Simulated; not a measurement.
# C₄H₁₂Sn: single points with varied inputs

How do the results and run time of C₄H₁₂Sn respond when the settings are drawn wide?

Computed with an electronic-structure code, Gaussian basis. Level: the settings change from run to run.

### Step 1. The geometry

An earlier PBE0-D4 in a triple-zeta def2 set relaxation fixed the geometry. Sn takes a core potential in def2 sets; no spin-orbit term is included.

17 atoms, charge 0, spin multiplicity 1.

Atoms are counted from 1 here; the program's logs count them from 0.

Bond lengths: C1–C2 1.523 Å, C1–H6 1.094 Å, C1–H7 1.098 Å, C1–H8 1.094 Å, C2–C3 1.523 Å, C2–C4 1.523 Å, C2–Sn5 2.175 Å, C3–H9 1.094 Å, C3–H10 1.098 Å, C3–H11 1.094 Å, C4–H12 1.094 Å, C4–H13 1.098 Å, C4–H14 1.094 Å, Sn5–H15 1.713 Å, Sn5–H16 1.713 Å, Sn5–H17 1.713 Å. Angles: C2–C1–H6 112.0°, C2–C1–H7 109.9°, C2–C1–H8 112.1°, H6–C1–H7 107.3°, H6–C1–H8 108.0°, H7–C1–H8 107.3°, C1–C2–C3 110.1°, C1–C2–C4 110.1°, C1–C2–Sn5 108.8°, C3–C2–C4 110.1°, C3–C2–Sn5 108.8°, C4–C2–Sn5 108.9°, C2–C3–H9 112.0°, C2–C3–H10 109.9°, C2–C3–H11 112.1°, H9–C3–H10 107.3°, H9–C3–H11 108.0°, H10–C3–H11 107.3° and more.

### Step 2. B97/x2c-TZVPPall

Set apart from the defaults: atoms shaken by 0.15 Å, high accuracy.

Contents of in.yaml:

```yaml
crystal:
  periodic: [false, false, false]
  atoms:
    - {symbol: C, position_ang: [0.778894, 1.070089, -1.067682]}
    - {symbol: C, position_ang: [0.419322, -0.316776, -0.173843]}
    - {symbol: C, position_ang: [0.880026, -1.093597, 0.008301]}
    - {symbol: C, position_ang: [-1.289285, -0.730201, -0.727770]}
    - {symbol: Sn, position_ang: [-0.707902, 0.742385, 1.561732]}
    - {symbol: H, position_ang: [1.717089, 1.629994, -0.399151]}
    - {symbol: H, position_ang: [1.103223, 0.823185, -1.790467]}
    - {symbol: H, position_ang: [0.062817, 2.083033, -1.154941]}
    - {symbol: H, position_ang: [0.642561, -1.984200, 0.630046]}
    - {symbol: H, position_ang: [1.774018, -1.599116, -0.865403]}
    - {symbol: H, position_ang: [1.689496, -0.708243, 0.475396]}
    - {symbol: H, position_ang: [-1.857322, -1.447302, -0.365437]}
    - {symbol: H, position_ang: [-1.007517, -1.132446, -1.797292]}
    - {symbol: H, position_ang: [-2.186329, -0.150598, -1.098630]}
    - {symbol: H, position_ang: [-1.905352, 1.751533, 1.436795]}
    - {symbol: H, position_ang: [-1.386581, -0.691124, 2.925508]}
    - {symbol: H, position_ang: [0.683229, 1.220835, 2.824174]}
basis:
  gaussian: {orbitals: x2c-TZVPPall}
hamiltonian: {xc: {name: B97}}
accuracy: high
output: {forces: true}
```

Command:

```sh
dft run in.yaml --threads 4 --pin off --events-out ev --progress --plain --max-ram 11315MiB
```

The log of the run:

```text
Functional definition: B97
  name "B97"
  cite "Becke, J. Chem. Phys. 107, 8554 (1997) doi:10.1063/1.475007"
  parameter cx = 0.1943
  parameter cx0 = 0.8094
  parameter cx1 = 0.5073
  parameter cx2 = 0.7481
  parameter css0 = 0.1737
  parameter css1 = 2.3487
  parameter css2 = -2.4868
  parameter cos0 = 0.9454
  parameter cos1 = 0.7471
  parameter cos2 = -4.5961
  exchange = spin_sum(e_x_unif_s*poly(b97_u_x, cx0, cx1, cx2)) + cx*exact_x
  correlation = spin_sum(e_c_pw_same_spin*poly(b97_u_same, css0, css1, css2))
      + integral(e_c_pw_opposite_spin*poly(b97_u_opposite, cos0, cos1, cos2))
6410 factors; integrals over basis functions are off by at most 4.2e-8 eV
mean field evaluation 1: about -172366.1668 eV, gradient 1.1e2 eV
mean field evaluation 2: about -172223.6088 eV, gradient 2.4e2 eV
mean field evaluation 4: about -172391.6037 eV, gradient 2.5e1 eV
mean field evaluation 8: about -172393.5716 eV, gradient 7.7e-1 eV
mean field evaluation 16: about -172393.7404 eV, gradient 7.9e-4 eV
mean field -172393.74043131 eV, -6335.3531081766 hartree, gradient 8.9e-8 eV, S^2 0.000000; 0 other end points of the search recorded, 0 dependent functions left out
the calculation of the forces begins
reference -172393.74043433 eV, -6335.3531082873 hartree; 43, 43 occupied and 309, 309 virtual orbitals, 6410 factors
Total energy: -172393.74043433 eV, -6335.3531082873 hartree
Relativity: scalar
Atom 0 at     0.778894     1.070089    -1.067682 Å, force    -5.688293     8.097611    20.343695 eV/Å
Atom 1 at     0.419322    -0.316776    -0.173843 Å, force   -51.856331    77.314493   -19.268922 eV/Å
Atom 2 at     0.880026    -1.093597     0.008301 Å, force    46.883212   -75.293727    16.684968 eV/Å
Atom 3 at    -1.289285    -0.730201    -0.727770 Å, force     1.846418     2.976607    -6.315106 eV/Å
Atom 4 at    -0.707902     0.742385     1.561732 Å, force     2.710981    -3.167256     3.467722 eV/Å
Atom 5 at     1.717089     1.629994    -0.399151 Å, force    -2.150459    -1.700802    -1.881343 eV/Å
Atom 6 at     1.103223     0.823185    -1.790467 Å, force     7.392795    -5.729815   -17.321394 eV/Å
Atom 7 at     0.062817     2.083033    -1.154941 Å, force     1.181819    -3.417110     0.252789 eV/Å
Atom 8 at     0.642561    -1.984200     0.630046 Å, force    -0.120161     0.270582    -0.502793 eV/Å
Atom 9 at     1.774018    -1.599116    -0.865403 Å, force    -1.742229    -0.002062     0.275073 eV/Å
Atom 10 at     1.689496    -0.708243     0.475396 Å, force     4.376280     0.440142     2.418610 eV/Å
Atom 11 at    -1.857322    -1.447302    -0.365437 Å, force    -1.571488    -4.336811     3.007756 eV/Å
Atom 12 at    -1.007517    -1.132446    -1.797292 Å, force    -0.216839     0.244850     1.590550 eV/Å
Atom 13 at    -2.186329    -0.150598    -1.098630 Å, force     1.189291     1.218594     0.574419 eV/Å
Atom 14 at    -1.905352     1.751533     1.436795 Å, force    -1.814828     1.772972    -0.436676 eV/Å
Atom 15 at    -1.386581    -0.691124     2.925508 Å, force     0.569744     1.319170    -1.730231 eV/Å
Atom 16 at     0.683229     1.220835     2.824174 Å, force    -0.989910    -0.007437    -1.159116 eV/Å
Dipole moment:     0.146602     0.182346    -0.395639 e Å
```

Wall time 2.7 min (4 threads of Arm Neoverse N1, shared host); peak memory 5 GiB.

Largest force 95.068 eV/Å, dipole 2.21 D.

### Step 3. RPA/STO-3G

Options: high accuracy.

Contents of in.yaml:

```yaml
crystal:
  periodic: [false, false, false]
  atoms:
    - {symbol: C, position_ang: [0.680663, 1.112257, -0.915847]}
    - {symbol: C, position_ang: [0.064380, -0.062297, -0.167865]}
    - {symbol: C, position_ang: [1.115151, -1.137717, 0.073176]}
    - {symbol: C, position_ang: [-1.098658, -0.637358, -0.965061]}
    - {symbol: Sn, position_ang: [-0.676845, 0.639136, 1.753222]}
    - {symbol: H, position_ang: [1.521421, 1.550405, -0.370730]}
    - {symbol: H, position_ang: [1.061659, 0.777646, -1.890204]}
    - {symbol: H, position_ang: [-0.047765, 1.905436, -1.106373]}
    - {symbol: H, position_ang: [0.706045, -1.998592, 0.609383]}
    - {symbol: H, position_ang: [1.502601, -1.504676, -0.886890]}
    - {symbol: H, position_ang: [1.967267, -0.758585, 0.644309]}
    - {symbol: H, position_ang: [-1.566079, -1.484959, -0.456020]}
    - {symbol: H, position_ang: [-0.742984, -0.997448, -1.939913]}
    - {symbol: H, position_ang: [-1.873849, 0.109743, -1.157221]}
    - {symbol: H, position_ang: [-1.873884, 1.840868, 1.516830]}
    - {symbol: H, position_ang: [-1.363941, -0.662154, 2.629250]}
    - {symbol: H, position_ang: [0.605718, 1.307796, 2.670255]}
basis:
  gaussian: {orbitals: STO-3G}
hamiltonian: {xc: {name: HF}}
correlation: {method: rpa}
accuracy: high
```

Same command.

The log of the run:

```text
Functional definition: HF
  name "HF"
  cite "Fock, Z. Phys. 61, 126 (1930) doi:10.1007/BF01340294"
  parent pbe
  exchange = exact_x
  correlation = 0
1307 factors; integrals over basis functions are off by at most 4.9e-9 eV
mean field evaluation 1: about -166530.5259 eV, gradient 1.4e1 eV
mean field evaluation 2: about -166530.8195 eV, gradient 1.4e1 eV
mean field evaluation 4: about -166531.7140 eV, gradient 9.9e-1 eV
mean field evaluation 8: about -166531.7165 eV, gradient 9.7e-7 eV
mean field -166531.71651916 eV, -6119.9277028276 hartree, gradient 8.1e-8 eV, S^2 0.000000; 0 other end points of the search recorded, 0 dependent functions left out
22 core orbitals not correlated: weight in the atoms' cores, before any rotation towards them, 1.000 or more for the frozen orbitals, at most 0.000 for the correlated occupied ones
reference -166531.71651916 eV, -6119.9277028276 hartree; 21, 21 occupied and 16, 16 virtual orbitals, 1307 factors
Total energy: -166541.04470301 eV, -6120.2705072609 hartree
```

Wall time 1.6 s (4 threads of Arm Neoverse N1, shared host).

### Step 4. revPBE/def2-TZVP

Options: unrestricted orbitals, atoms shaken by 0.15 Å, a point charge of -1.00 e beside it, D4 dispersion.

Contents of in.yaml:

```yaml
crystal:
  periodic: [false, false, false]
  atoms:
    - {symbol: C, position_ang: [0.662133, 1.393526, -0.800893]}
    - {symbol: C, position_ang: [-0.041195, 0.232299, -0.179774]}
    - {symbol: C, position_ang: [1.025492, -0.776568, -0.098419]}
    - {symbol: C, position_ang: [-1.019986, -0.561704, -1.095601]}
    - {symbol: Sn, position_ang: [-0.728396, 0.569808, 1.814265]}
    - {symbol: H, position_ang: [1.686344, 1.516320, -0.369957]}
    - {symbol: H, position_ang: [1.189351, 0.964619, -1.787535]}
    - {symbol: H, position_ang: [-0.082566, 2.231718, -0.881326]}
    - {symbol: H, position_ang: [0.840183, -2.052246, 0.492529]}
    - {symbol: H, position_ang: [1.294426, -1.302551, -0.709426]}
    - {symbol: H, position_ang: [1.840248, -0.875638, 0.836384]}
    - {symbol: H, position_ang: [-1.542099, -1.548641, -0.401361]}
    - {symbol: H, position_ang: [-0.949106, -1.025879, -1.904289]}
    - {symbol: H, position_ang: [-1.857261, 0.131723, -0.970860]}
    - {symbol: H, position_ang: [-1.718339, 1.902449, 1.389058]}
    - {symbol: H, position_ang: [-1.265426, -0.754085, 2.540352]}
    - {symbol: H, position_ang: [0.657331, 1.326411, 2.941973]}
basis:
  gaussian: {orbitals: def2-TZVP, point_charges: [{charge: -1.00, position_ang: [4.843, 0.614, 0.958]}]}
magnetization: {spin_polarized: true, initial_magnetization: 0}
hamiltonian: {xc: {name: revPBE}, dispersion: d4}
```

Same command.

The log of the run:

```text
Functional definition: revPBE
  name "revPBE"
  cite "Zhang & Yang, Phys. Rev. Lett. 80, 890 (1998) doi:10.1103/PhysRevLett.80.890"
  cite "Perdew, Burke & Ernzerhof, Phys. Rev. Lett. 77, 3865 (1996) doi:10.1103/PhysRevLett.77.3865"
  parameter kappa = 1.245
  parameter beta = 0.06672455060314922
  exchange = pbe_x(kappa = kappa, mu = beta*pi^2/3)
  correlation = pbe_c(beta = beta)
1636 factors; their error is unknown
mean field evaluation 1: about -10144.7098 eV, gradient 7.0e1 eV
mean field evaluation 2: about -9882.2538 eV, gradient 1.9e2 eV
mean field evaluation 4: about -10168.0971 eV, gradient 1.6e1 eV
mean field evaluation 8: about -10169.2084 eV, gradient 1.5e-1 eV
mean field evaluation 16: about -10169.1651 eV, gradient 8.4e-4 eV
mean field -10169.16507250 eV, -373.7099235067 hartree, gradient 1.4e-5 eV, S^2 0.000000; 0 other end points of the search recorded, 0 dependent functions left out
reference -10169.16514524 eV, -373.7099261800 hartree; 29, 29 occupied and 217, 217 virtual orbitals, 1636 factors
Total energy: -10170.41884167 eV, -373.7559986740 hartree
```

It took 9.5 s on 4 threads of Arm Neoverse N1, shared host; peak memory 0.42 GiB.

⟨S²⟩ 0.000.

### Step 5. B3LYP/def2-TZVP

Options: finite nuclei, D3(BJ) with three-body dispersion.

Contents of in.yaml:

```yaml
crystal:
  periodic: [false, false, false]
  atoms:
    - {symbol: C, position_ang: [0.680663, 1.112257, -0.915847]}
    - {symbol: C, position_ang: [0.064380, -0.062297, -0.167865]}
    - {symbol: C, position_ang: [1.115151, -1.137717, 0.073176]}
    - {symbol: C, position_ang: [-1.098658, -0.637358, -0.965061]}
    - {symbol: Sn, position_ang: [-0.676845, 0.639136, 1.753222]}
    - {symbol: H, position_ang: [1.521421, 1.550405, -0.370730]}
    - {symbol: H, position_ang: [1.061659, 0.777646, -1.890204]}
    - {symbol: H, position_ang: [-0.047765, 1.905436, -1.106373]}
    - {symbol: H, position_ang: [0.706045, -1.998592, 0.609383]}
    - {symbol: H, position_ang: [1.502601, -1.504676, -0.886890]}
    - {symbol: H, position_ang: [1.967267, -0.758585, 0.644309]}
    - {symbol: H, position_ang: [-1.566079, -1.484959, -0.456020]}
    - {symbol: H, position_ang: [-0.742984, -0.997448, -1.939913]}
    - {symbol: H, position_ang: [-1.873849, 0.109743, -1.157221]}
    - {symbol: H, position_ang: [-1.873884, 1.840868, 1.516830]}
    - {symbol: H, position_ang: [-1.363941, -0.662154, 2.629250]}
    - {symbol: H, position_ang: [0.605718, 1.307796, 2.670255]}
basis:
  gaussian: {orbitals: def2-TZVP, nuclear_model: gaussian}
hamiltonian: {xc: {name: B3LYP}, dispersion: d3bjatm}
output: {forces: true}
```

The command is unchanged.

The log of the run:

```text
Functional definition: B3LYP
  name "B3LYP"
  cite "Stephens, Devlin, Chabalowski & Frisch, J. Phys. Chem. 98, 11623 (1994) doi:10.1021/j100096a001"
  cite "Becke, Phys. Rev. A 38, 3098 (1988) doi:10.1103/PhysRevA.38.3098"
  cite "Lee, Yang & Parr, Phys. Rev. B 37, 785 (1988) doi:10.1103/PhysRevB.37.785"
  cite "Vosko, Wilk & Nusair, Can. J. Phys. 58, 1200 (1980) doi:10.1139/p80-159"
  parameter a0 = 0.2
  parameter ax = 0.72
  parameter ac = 0.81
  exchange = (1 - a0 - ax)*slater_x + ax*b88_x + a0*exact_x
  correlation = (1 - ac)*vwn_rpa_c + ac*lyp_c
1680 factors; their error is unknown
mean field evaluation 1: about -10162.9396 eV, gradient 8.1e1 eV
mean field evaluation 2: about -10136.5666 eV, gradient 1.3e2 eV
mean field evaluation 4: about -10178.5176 eV, gradient 9.1e0 eV
mean field evaluation 8: about -10178.6923 eV, gradient 5.0e-2 eV
mean field evaluation 16: about -10178.7178 eV, gradient 2.7e-4 eV
mean field -10178.71780654 eV, -374.0609800076 hartree, gradient 8.6e-6 eV, S^2 0.000000; 0 other end points of the search recorded, 0 dependent functions left out
the calculation of the forces begins
reference -10178.71815956 eV, -374.0609929807 hartree; 29, 29 occupied and 217, 217 virtual orbitals, 1680 factors
Total energy: -10179.44745950 eV, -374.0877942594 hartree
Atom 0 at     0.680663     1.112257    -0.915847 Å, force     0.089316     0.171004    -0.108397 eV/Å
Atom 1 at     0.064380    -0.062297    -0.167865 Å, force     0.021372    -0.018476    -0.050730 eV/Å
Atom 2 at     1.115151    -1.137717     0.073176 Å, force     0.153509    -0.157092     0.034209 eV/Å
Atom 3 at    -1.098658    -0.637358    -0.965061 Å, force    -0.170071    -0.082607    -0.113282 eV/Å
Atom 4 at    -0.676845     0.639136     1.753222 Å, force    -0.063155     0.057495     0.155732 eV/Å
Atom 5 at     1.521421     1.550405    -0.370730 Å, force    -0.031587    -0.012082    -0.024709 eV/Å
Atom 6 at     1.061659     0.777646    -1.890204 Å, force    -0.009262     0.019665     0.029216 eV/Å
Atom 7 at    -0.047765     1.905436    -1.106373 Å, force     0.031719    -0.026635     0.005354 eV/Å
Atom 8 at     0.706045    -1.998592     0.609383 Å, force     0.020863     0.030472    -0.019595 eV/Å
Atom 9 at     1.502601    -1.504676    -0.886890 Å, force    -0.006399     0.005429     0.035487 eV/Å
Atom 10 at     1.967267    -0.758585     0.644309 Å, force    -0.030061    -0.019676    -0.021081 eV/Å
Atom 11 at    -1.566079    -1.484959    -0.456020 Å, force     0.013354     0.032042    -0.023042 eV/Å
Atom 12 at    -0.742984    -0.997448    -1.939913 Å, force    -0.019615     0.009038     0.029515 eV/Å
Atom 13 at    -1.873849     0.109743    -1.157221 Å, force     0.025906    -0.032604     0.005239 eV/Å
Atom 14 at    -1.873884     1.840868     1.516830 Å, force    -0.046046     0.046868    -0.005408 eV/Å
Atom 15 at    -1.363941    -0.662154     2.629250 Å, force    -0.027190    -0.048228     0.035355 eV/Å
Atom 16 at     0.605718     1.307796     2.670255 Å, force     0.047348     0.025386     0.036138 eV/Å
Dipole moment:     0.072269    -0.068253    -0.186531 e Å
```

Wall time 9.5 s (4 threads of Arm Neoverse N1, shared host); peak memory 0.82 GiB.

Largest force 0.222 eV/Å, dipole 1.02 D.

### Step 6. wB97X-V/x2c-TZVPPall

Options: multiplicity 3, atoms shaken by 0.08 Å.

Contents of in.yaml:

```yaml
crystal:
  periodic: [false, false, false]
  atoms:
    - {symbol: C, position_ang: [0.713072, 1.092462, -0.975356]}
    - {symbol: C, position_ang: [-0.037001, -0.137202, -0.141224]}
    - {symbol: C, position_ang: [1.127287, -1.298943, -0.031742]}
    - {symbol: C, position_ang: [-1.041378, -0.620664, -1.065073]}
    - {symbol: Sn, position_ang: [-0.843082, 0.687799, 1.686008]}
    - {symbol: H, position_ang: [1.499807, 1.485996, -0.205079]}
    - {symbol: H, position_ang: [1.157860, 0.792445, -1.875981]}
    - {symbol: H, position_ang: [-0.023157, 1.856016, -1.083951]}
    - {symbol: H, position_ang: [0.670205, -2.060315, 0.650867]}
    - {symbol: H, position_ang: [1.598432, -1.473966, -0.851262]}
    - {symbol: H, position_ang: [1.891654, -0.742938, 0.625553]}
    - {symbol: H, position_ang: [-1.475220, -1.520424, -0.598663]}
    - {symbol: H, position_ang: [-0.853015, -1.026058, -1.994671]}
    - {symbol: H, position_ang: [-1.890049, 0.154648, -1.120649]}
    - {symbol: H, position_ang: [-1.912151, 1.844720, 1.528339]}
    - {symbol: H, position_ang: [-1.360938, -0.686257, 2.678831]}
    - {symbol: H, position_ang: [0.599676, 1.323150, 2.476844]}
basis:
  gaussian: {orbitals: x2c-TZVPPall}
magnetization: {spin_polarized: true, initial_magnetization: 2}
hamiltonian: {xc: {name: wB97X-V}}
output: {forces: true}
```

The command is unchanged.

The log of the run:

```text
Functional definition: wB97X-V
  name "wB97X-V"
  cite "Mardirossian & Head-Gordon, Phys. Chem. Chem. Phys. 16, 9904 (2014) doi:10.1039/C3CP54374A"
  cite "Becke, J. Chem. Phys. 107, 8554 (1997) doi:10.1063/1.475007"
  cite "Vydrov & Van Voorhis, J. Chem. Phys. 133, 244103 (2010) doi:10.1063/1.3521275"
  parameter omega = 0.3/bohr
  parameter cx = 0.167
  parameter cx1 = 0.603
  parameter cx2 = 1.194
  parameter css0 = 0.556
  parameter css1 = -0.257
  parameter cos0 = 1.219
  parameter cos1 = -1.850
  parameter b = 6.0
  parameter c = 0.01
  exchange = spin_sum(e_x_unif_sr(omega)*poly(b97_u_x, 1 - cx, cx1, cx2)) + cx*exact_x_sr(omega) + exact_x_lr(omega)
  correlation = spin_sum(e_c_pw_same_spin*poly(b97_u_same, css0, css1))
      + integral(e_c_pw_opposite_spin*poly(b97_u_opposite, cos0, cos1)) + vv10(b, c)
2064 factors; their error is unknown
489 factors; integrals over basis functions are off by at most 8.3e-6 eV
mean field evaluation 1: about -172396.0307 eV, gradient 3.8e1 eV
mean field evaluation 2: about -172398.0942 eV, gradient 3.5e1 eV
mean field evaluation 4: about -172404.2017 eV, gradient 2.4e0 eV
mean field evaluation 8: about -172404.3736 eV, gradient 4.0e-1 eV
mean field evaluation 16: about -172404.6346 eV, gradient 1.6e-2 eV
mean field evaluation 32: about -172404.6346 eV, gradient 5.5e-5 eV
mean field -172404.63460762 eV, -6335.7534617715 hartree, gradient 5.5e-5 eV, S^2 2.004537; 6 other end points of the search recorded, 0 dependent functions left out
the calculation of the forces begins
reference -172404.63460606 eV, -6335.7534617141 hartree; 44, 42 occupied and 308, 310 virtual orbitals, 2064 factors
Total energy: -172404.63460606 eV, -6335.7534617141 hartree
Relativity: scalar
Atom 0 at     0.713072     1.092462    -0.975356 Å, force    -0.007169     0.647707     6.067407 eV/Å
Atom 1 at    -0.037001    -0.137202    -0.141224 Å, force     7.699357    -3.164798    -9.305285 eV/Å
Atom 2 at     1.127287    -1.298943    -0.031742 Å, force    -3.806255     4.327408     9.278778 eV/Å
Atom 3 at    -1.041378    -0.620664    -1.065073 Å, force    -4.412334     0.634184     3.415306 eV/Å
Atom 4 at    -0.843082     0.687799     1.686008 Å, force    -1.041910     0.213773     4.842043 eV/Å
Atom 5 at     1.499807     1.485996    -0.205079 Å, force    -1.018587    -0.395952    -1.702281 eV/Å
Atom 6 at     1.157860     0.792445    -1.875981 Å, force     0.396994    -0.949683    -1.198881 eV/Å
Atom 7 at    -0.023157     1.856016    -1.083951 Å, force    -0.456352     0.849289    -0.520463 eV/Å
Atom 8 at     0.670205    -2.060315     0.650867 Å, force     0.798101    -0.199018    -1.231175 eV/Å
Atom 9 at     1.598432    -1.473966    -0.851262 Å, force     2.304260    -1.797649    -5.624420 eV/Å
Atom 10 at     1.891654    -0.742938     0.625553 Å, force    -0.641012    -1.044918    -0.640105 eV/Å
Atom 11 at    -1.475220    -1.520424    -0.598663 Å, force    -0.525889    -0.018134     0.204757 eV/Å
Atom 12 at    -0.853015    -1.026058    -1.994671 Å, force     1.397413    -0.203036    -2.392094 eV/Å
Atom 13 at    -1.890049     0.154648    -1.120649 Å, force     0.874983    -0.978425    -0.268150 eV/Å
Atom 14 at    -1.912151     1.844720     1.528339 Å, force    -1.572469     1.884263     0.370042 eV/Å
Atom 15 at    -1.360938    -0.686257     2.678831 Å, force     0.249624     0.550199    -0.521689 eV/Å
Atom 16 at     0.599676     1.323150     2.476844 Å, force    -0.238754    -0.355211    -0.773790 eV/Å
Dipole moment:     0.370388    -0.296092    -0.765289 e Å
```

It took 2.5 min on 4 threads of Arm Neoverse N1, shared host; peak memory 2.6 GiB.

Largest force 12.485 eV/Å, dipole 4.32 D, ⟨S²⟩ 2.005.

(Part 1 of 2 ends here.)
